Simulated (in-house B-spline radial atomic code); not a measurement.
**Hg⁷⁷⁺: RPA and G0W0 on different mean-field starts**

G0W0 and RPA are one-shot methods. How much does the choice of start matter for Hg⁷⁷⁺?

Program: an in-house B-spline radial atomic code, version 1. Level of theory: RPA, second order, AC-SOSEX and G0W0 (contour deformation) on a non-relativistic mean field, all electrons; no spin-orbit coupling, Breit or QED terms. These are calculated values, not measurements, unless marked.

## 1. What is computed

- element: mercury (Z = 80)
- charge: +77
- electrons: 3
- configuration: [He] 2s1
- next ion, run as well: 1s2
- Hamiltonian: non-relativistic, point nucleus
- starts: Hartree-Fock, PBE, BHandHLYP

The outer shells:

Hg77+
```
[He] core
2s [↑ ]
```

## 2. The run with the Hartree-Fock start

Settings, as recorded:

```ini
Z = 80
electrons = 3.0
configuration = [He] 2s1
hamiltonian = nr
method = hf
lmax = 9
spin_polarised = True
box_radius = 1.52
intervals = 46
```

Started as:

```bash
$ python run_gw.py task.json out
```

task.json lists these runs, among others, and the program works through them in turn.

The program writes no log. Results of the run, from its result record (rounded, main fields):

```text
status: converged
energies [hartree]:
  mean_field: -7118.530908
  exx_total: -7118.530908
  exchange: -57.39471565
  rpa: -0.33203033
  rpa_summed: -0.33187436
  direct_second_order: -0.36461042
  second_order_exchange: 0.31174775
  sosex: 0.27959489
rpa_by_multipole [hartree]: [-0.0288081, -0.285234, -0.012181, -0.00327694, -0.00122429, -0.000554084, -0.000284358, -0.000159241, -9.44945e-05, -5.77328e-05]
polarisability [bohr^3: independent particles, RPA]: [0.000188528, 0.000146375]
gap [hartree]: 15.94979
levels [hartree]:
  - {"name": "2s up", "occ": 1, "e": -768.4204, "sx": -13.54597, "vxc": -13.54597, "sc": -0.4276703, "z": 0.988141, "qp": -768.8481, "tail": -9.812601e-05}
  - {"name": "1s down", "occ": 1, "e": -3133.642, "sx": -49.75819, "vxc": -49.75819, "sc": 0.07655025, "z": 0.999833, "qp": -3133.565, "tail": -0.0001232294}
  - {"name": "1s up", "occ": 1, "e": -3135.356, "sx": -51.48527, "vxc": -51.48527, "sc": 0.3271375, "z": 0.9809995, "qp": -3135.029, "tail": -0.0001206199}
  - {"name": "2s down", "occ": 0, "e": -756.5857, "sx": -1.690899, "vxc": -1.690899, "sc": -0.6001492, "z": 0.978046, "qp": -757.1859, "tail": -9.757519e-05}
ion_energies [hartree]:
  mean_field: -6350.111016
  exx_total: -6350.111016
  exchange: -49.77795379
  rpa: -0.09247013
  rpa_summed: -0.092368691
  direct_second_order: -0.092764571
  second_order_exchange: 0.046382898
  sosex: 0.046236071
```

Run time: 0.9 s. Hardware: 1 thread, shared host.

In the record, exx_total is the Hartree-Fock functional on the start's orbitals, rpa_summed the RPA energy up to lmax and rpa the same with the tail beyond it, gap the smallest same-spin excitation energy of the start. For a level, e is the start's value, sx and sc the exchange and correlation self-energies, vxc the start's own term, z the quasi-particle weight, and qp = e + sx − vxc + sc + tail. Deeper levels of weight under 0.85 meet poles of the self-energy and are not shown.

The 2s↑ level moves from -20909.8 to -20921.4 eV (weight 0.99).

The largest part of the RPA energy comes from multipole 1 (86 % of the sum).

## 3. The run with the PBE start

The settings differ from step 2 so:

```diff
@@ -4,3 +4,3 @@
 hamiltonian = nr
-method = hf
+method = pbe,pbe
 lmax = 9
```

Results of the run:

```text
status: converged
energies [hartree]:
  mean_field: -7117.785089
  exx_total: -7118.528738
  exchange: -57.38263243
  rpa: -0.62468787
  rpa_summed: -0.62453175
  direct_second_order: -0.82144964
  second_order_exchange: 0.76822094
  sosex: 0.57223549
rpa_by_multipole [hartree]: [-0.0290391, -0.577558, -0.0122666, -0.00328881, -0.00122714, -0.000555055, -0.000284774, -0.000159451, -9.46038e-05, -5.77878e-05]
polarisability [bohr^3: independent particles, RPA]: [0.00051877, 0.000286682]
gap [hartree]: 5.693895
levels [hartree]:
  - {"name": "2s up", "occ": 1, "e": -764.0806, "sx": -13.56156, "vxc": -9.220449, "sc": -0.6663594, "z": 0.965703, "qp": -769.0882, "tail": -9.564935e-05}
  - {"name": "1s down", "occ": 1, "e": -3114.973, "sx": -49.74545, "vxc": -31.07548, "sc": 0.08182836, "z": 0.999817, "qp": -3133.562, "tail": -0.0001208517}
  - {"name": "1s up", "occ": 1, "e": -3115.823, "sx": -51.45826, "vxc": -31.92527, "sc": -0.09347849, "z": 0.9868373, "qp": -3135.45, "tail": -0.0001193263}
  - {"name": "2s down", "occ": 0, "e": -760.1088, "sx": -1.715807, "vxc": -5.253978, "sc": -1.199724, "z": 0.898383, "qp": -757.7704, "tail": -8.89917e-05}
ion_energies [hartree]:
  mean_field: -6349.123984
  exx_total: -6350.109455
  exchange: -49.76526309
  rpa: -0.093050148
  rpa_summed: -0.092948725
  direct_second_order: -0.093349129
  second_order_exchange: 0.046675196
  sosex: 0.046526083
```

Wall time 0.9 s (1 thread, shared host).

G0W0 moves 2s↑ down by 136 eV, to -20928.0 eV.

## 4. The run with the BHandHLYP start

The settings differ from step 3 so:

```diff
@@ -4,3 +4,3 @@
 hamiltonian = nr
-method = pbe,pbe
+method = bhandhlyp
 lmax = 9
```

Results of the run:

```text
status: converged
energies [hartree]:
  mean_field: -7118.507856
  exx_total: -7118.530435
  exchange: -57.39022773
  rpa: -0.41923761
  rpa_summed: -0.41908159
  direct_second_order: -0.48409187
  second_order_exchange: 0.43104951
  sosex: 0.36672302
rpa_by_multipole [hartree]: [-0.0289209, -0.372278, -0.0122239, -0.00328289, -0.00122568, -0.000554525, -0.000284528, -0.000159317, -9.4531e-05, -5.77514e-05]
polarisability [bohr^3: independent particles, RPA]: [0.000274722, 0.000192907]
gap [hartree]: 10.84963
levels [hartree]:
  - {"name": "2s up", "occ": 1, "e": -766.287, "sx": -13.55423, "vxc": -11.42049, "sc": -0.5256295, "z": 0.9810335, "qp": -768.9465, "tail": -0.0001063959}
  - {"name": "1s down", "occ": 1, "e": -3124.457, "sx": -49.75307, "vxc": -40.56827, "sc": 0.07895183, "z": 0.9998255, "qp": -3133.563, "tail": -0.0001230078}
  - {"name": "2s down", "occ": 0, "e": -758.5782, "sx": -1.700239, "vxc": -3.695936, "sc": -0.8020045, "z": 0.9583058, "qp": -757.3846, "tail": -0.0001053236}
ion_energies [hartree]:
  mean_field: -6349.94704
  exx_total: -6350.110685
  exchange: -49.77320275
  rpa: -0.092758263
  rpa_summed: -0.09265683
  direct_second_order: -0.093054939
  second_order_exchange: 0.046528103
  sosex: 0.046380159
```

It took 1 s on 1 thread, shared host.

The 2s↑ level moves from -20851.7 to -20924.1 eV (weight 0.98).

## 5. All runs in one table

```
       start  level  mean field (eV)  G0W0 (eV)  weight  RPA (hartree)  RPA+SOSEX (hartree)  α, direct RPA (bohr³)   time  miss (eV)
Hartree-Fock    2s↑         -20909.8   -20921.4   0.988       -0.33203             -0.05244              0.0001464  0.9 s      -2623
         PBE    2s↑         -20791.7   -20928.0   0.966       -0.62469             -0.05245              0.0002867  0.9 s      -2616
   BHandHLYP    2s↑         -20851.7   -20924.1   0.981       -0.41924             -0.05251              0.0001929    1 s      -2620
```

The miss is the G0W0 removal energy (the level with its sign changed) less the tabulated theoretical ionisation energy, 23544 eV. Times are single runs on a shared host.

Removal energy from total energies of the two species (eV):

```
       start  mean field  HF functional    RPA  RPA+SOSEX  second order
Hartree-Fock       20910          20910  20916      20910         20910
         PBE       20916          20910  20924      20910         20910
   BHandHLYP       20914          20910  20919      20910         20910
```

## 6. Outcome

```
                                          quantity                                                         value
   highest level, mean field (range over the runs)                                       -20909.8 to -20791.7 eV
         highest level, G0W0 (range over the runs)                                       -20928.0 to -20921.4 eV
                            RPA correlation energy                                    -0.6247 to -0.3320 hartree
                                         RPA+SOSEX                                    -0.0525 to -0.0524 hartree
tabulated theoretical ionisation energy (2s shell)  23544 eV (NIST Atomic Spectra Database, ionization energies)
               G0W0 removal energy less that value                                             -2623 to -2616 eV
```

What this shows: Across the starts the mean-field level varies by 118 eV and the G0W0 level by 6.5 eV (5.5 % as much). Without exact exchange the level is bound too weakly, and G0W0 lowers it by 136 eV. The RPA energy is largest in size on PBE and smallest on Hartree-Fock, 47 % apart. The tabulated theoretical ionisation energy is 23544 eV. G0W0 is off by about -2620 eV (-11 %) in every run shown, whatever the start. Relativity, left out here, binds an s electron more tightly: it works in the direction of closing this gap. Read as a removal energy, the bare PBE level is off by -2752 eV (-12 %) and the nearest bare level, Hartree-Fock's, by -2634 eV. As differences of total energies the mean miss over the starts is 2631 eV for mean field, 2624 eV for RPA, 2634 eV for RPA+SOSEX. For so heavy an element the non-relativistic levels are a model, not the real atom's.
